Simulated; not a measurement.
# CH4BGaO: a few dozen steps of dynamics

What does CH4BGaO do in its first 10 fs with a Langevin thermostat, with the temperature set to 1500 K?

Computed with an electronic-structure code, Gaussian basis. Level: revPBE/def2-SVP with D3(BJ) dispersion.

### 1 The geometry

An earlier PBE0-D4/def2-TZVP relaxation fixed the geometry.

SMILES `[GaH2][CH]1BO1`, 8 atoms, charge 0, spin multiplicity 1.

Atoms are counted from 1 here; the program's logs count them from 0.

Bond lengths: Ga1–C2 1.952 Å, Ga1–H5 1.566 Å, Ga1–H6 1.568 Å, C2–B3 1.521 Å, C2–O4 1.536 Å, C2–H7 1.091 Å, B3–O4 1.321 Å, B3–H8 1.184 Å. Angles: C2–Ga1–H5 119.1°, C2–Ga1–H6 118.4°, H5–Ga1–H6 122.4°, Ga1–C2–B3 124.0°, Ga1–C2–O4 117.2°, Ga1–C2–H7 118.8°, B3–C2–O4 51.2°, B3–C2–H7 115.3°, O4–C2–H7 110.3°, C2–B3–O4 65.0°, C2–B3–H8 157.1°, O4–B3–H8 137.9°, C2–O4–B3 63.8°.

### 2 Dynamics

File in.yaml:

```yaml
crystal:
  periodic: [false, false, false]
  atoms:
    - {symbol: Ga, position_ang: [-0.822735, 1.189067, -0.479800]}
    - {symbol: C, position_ang: [0.503669, 0.048890, 0.386567]}
    - {symbol: B, position_ang: [0.461415, -1.471307, 0.366884]}
    - {symbol: O, position_ang: [1.285884, -0.924521, -0.508635]}
    - {symbol: H, position_ang: [-1.282451, 0.848954, -1.937663]}
    - {symbol: H, position_ang: [-1.433141, 2.379400, 0.338867]}
    - {symbol: H, position_ang: [1.163046, 0.486837, 1.137039]}
    - {symbol: H, position_ang: [0.124303, -2.557330, 0.696741]}
basis:
  gaussian: {orbitals: def2-SVP}
hamiltonian: {xc: {name: revPBE}, dispersion: d3bj}
md: {timestep: 0.5 fs, n_steps: 20, ensemble: nvt_langevin, temperature: 1500, initial_velocities: maxwell_boltzmann, friction: 0.01, seed: 554}
```

Command:

```bash
$ dft run in.yaml --threads 2 --pin off --events-out ev --progress --plain --max-ram 4352MiB
```

What it wrote, shortened:

```text
Functional definition: revPBE
  name "revPBE"
  cite "Zhang & Yang, Phys. Rev. Lett. 80, 890 (1998) doi:10.1103/PhysRevLett.80.890"
  cite "Perdew, Burke & Ernzerhof, Phys. Rev. Lett. 77, 3865 (1996) doi:10.1103/PhysRevLett.77.3865"
[...]
1042 factors; their error is unknown
[...]
mean field -56187.82819803 eV, -2064.8646007997 hartree, gradient 4.7e-5 eV, S^2 0.000000; 0 other end points of the search recorded, 0 dependent functions left out
[...]
reference -56187.82824800 eV, -2064.8646026361 hartree; 27, 27 occupied and 67, 67 virtual orbitals, 1042 factors
md step     0: t =     0.00 fs  T =  1312.5 K  F+E_penalty+E_count = -56188.13555735 eV  E_kin = 1.357230 eV  (27 SCF iters)
[...]
md step     5: t =     2.50 fs  T =   894.6 K  F+E_penalty+E_count = -56187.72013439 eV  E_kin = 0.925102 eV  (29 SCF iters, 3 dispersion substeps)
[...]
md step    10: t =     5.00 fs  T =   977.3 K  F+E_penalty+E_count = -56187.84660748 eV  E_kin = 1.010588 eV  (29 SCF iters, 3 dispersion substeps)
[...]
md step    15: t =     7.50 fs  T =   720.1 K  F+E_penalty+E_count = -56187.45779329 eV  E_kin = 0.744640 eV  (30 SCF iters, 3 dispersion substeps)
[...]
md step    19: t =     9.50 fs  T =   815.1 K  F+E_penalty+E_count = -56187.51827850 eV  E_kin = 0.842897 eV  (30 SCF iters, 3 dispersion substeps)
[...]
md step    20: t =    10.00 fs  T =   866.0 K  F+E_penalty+E_count = -56187.56225632 eV  E_kin = 0.895487 eV  (28 SCF iters, 3 dispersion substeps)
Total energy: -56187.56230702 eV, -2064.8548294855 hartree
Atom 0 at    -0.809557     1.253307    -0.492934 Å, force    -1.130103    -0.441670     0.169560 eV/Å
Atom 1 at     0.362821    -0.011721     0.432180 Å, force     1.028879    -0.191681    -0.461709 eV/Å
Atom 2 at     0.449212    -1.577119     0.326074 Å, force     1.600920    -1.117065     1.204906 eV/Å
Atom 3 at     1.343570    -0.984888    -0.500573 Å, force    -1.371370    -0.128773     0.626182 eV/Å
Atom 4 at    -1.286930     0.930428    -1.976523 Å, force     0.182732     0.305263     0.011748 eV/Å
Atom 5 at    -1.638967     2.164965     0.565212 Å, force     0.373367     0.040248    -0.428082 eV/Å
Atom 6 at     1.045159     0.557695     1.120083 Å, force    -0.270557    -0.692808     0.164316 eV/Å
Atom 7 at     0.432096    -2.820949     0.911111 Å, force    -0.413869     2.226486    -1.286922 eV/Å
Dipole moment:    -0.055098     0.167494     0.111275 e Å
```

Run time: 21 s. Hardware: 2 threads of Intel Xeon Platinum 8488C, shared host.

### 3 The trajectory

Every 1 steps, with energies from the start:

```csv
time (fs),T (K),potential (meV),B3–H8 (Å)
0.0,1312,0.0,1.184
0.5,1224,57.4,1.145
1.0,1089,167.9,1.113
1.5,962,292.1,1.089
2.0,901,386.5,1.077
2.5,895,415.4,1.078
3.0,930,383.9,1.089
3.5,1018,322.6,1.112
4.0,991,273.1,1.144
4.5,1039,258.9,1.180
5.0,977,289.0,1.218
5.5,979,354.9,1.257
6.0,951,446.4,1.292
6.5,856,542.4,1.324
7.0,720,624.5,1.350
7.5,720,677.8,1.370
8.0,749,690.9,1.382
8.5,746,679.9,1.389
9.0,795,655.7,1.391
9.5,815,617.3,1.386
10.0,866,573.3,1.375
```

Positions (Å) and forces (eV/Å) at 10.0 fs:

```xyz
8

Ga   -0.810    1.253   -0.493   -1.130   -0.442    0.170
C     0.363   -0.012    0.432    1.029   -0.192   -0.462
B     0.449   -1.577    0.326    1.601   -1.117    1.205
O     1.344   -0.985   -0.501   -1.371   -0.129    0.626
H    -1.287    0.930   -1.977    0.183    0.305    0.012
H    -1.639    2.165    0.565    0.373    0.040   -0.428
H     1.045    0.558    1.120   -0.271   -0.693    0.164
H     0.432   -2.821    0.911   -0.414    2.226   -1.287
```

### 4 Outcome

| quantity | value |
| --- | --- |
| length | 20 steps of 0.5 fs |
| temperature, first and last frame | 1312, 866 K |
| temperature, second half | mean 834 K, from 720 to 979 K |
| swing of the potential | 691 meV |
| range of B3–H8 | 1.077 to 1.391 Å |

The temperature starts at 1312 K and ranges from 720 to 1312 K; in so small a system it swings widely. The first value differs from the one set because the log counts other degrees of freedom than the draw of velocities did. B3–H8 swings most, by 0.31 Å; no bond breaks. A run of 10 fs gives no averages.
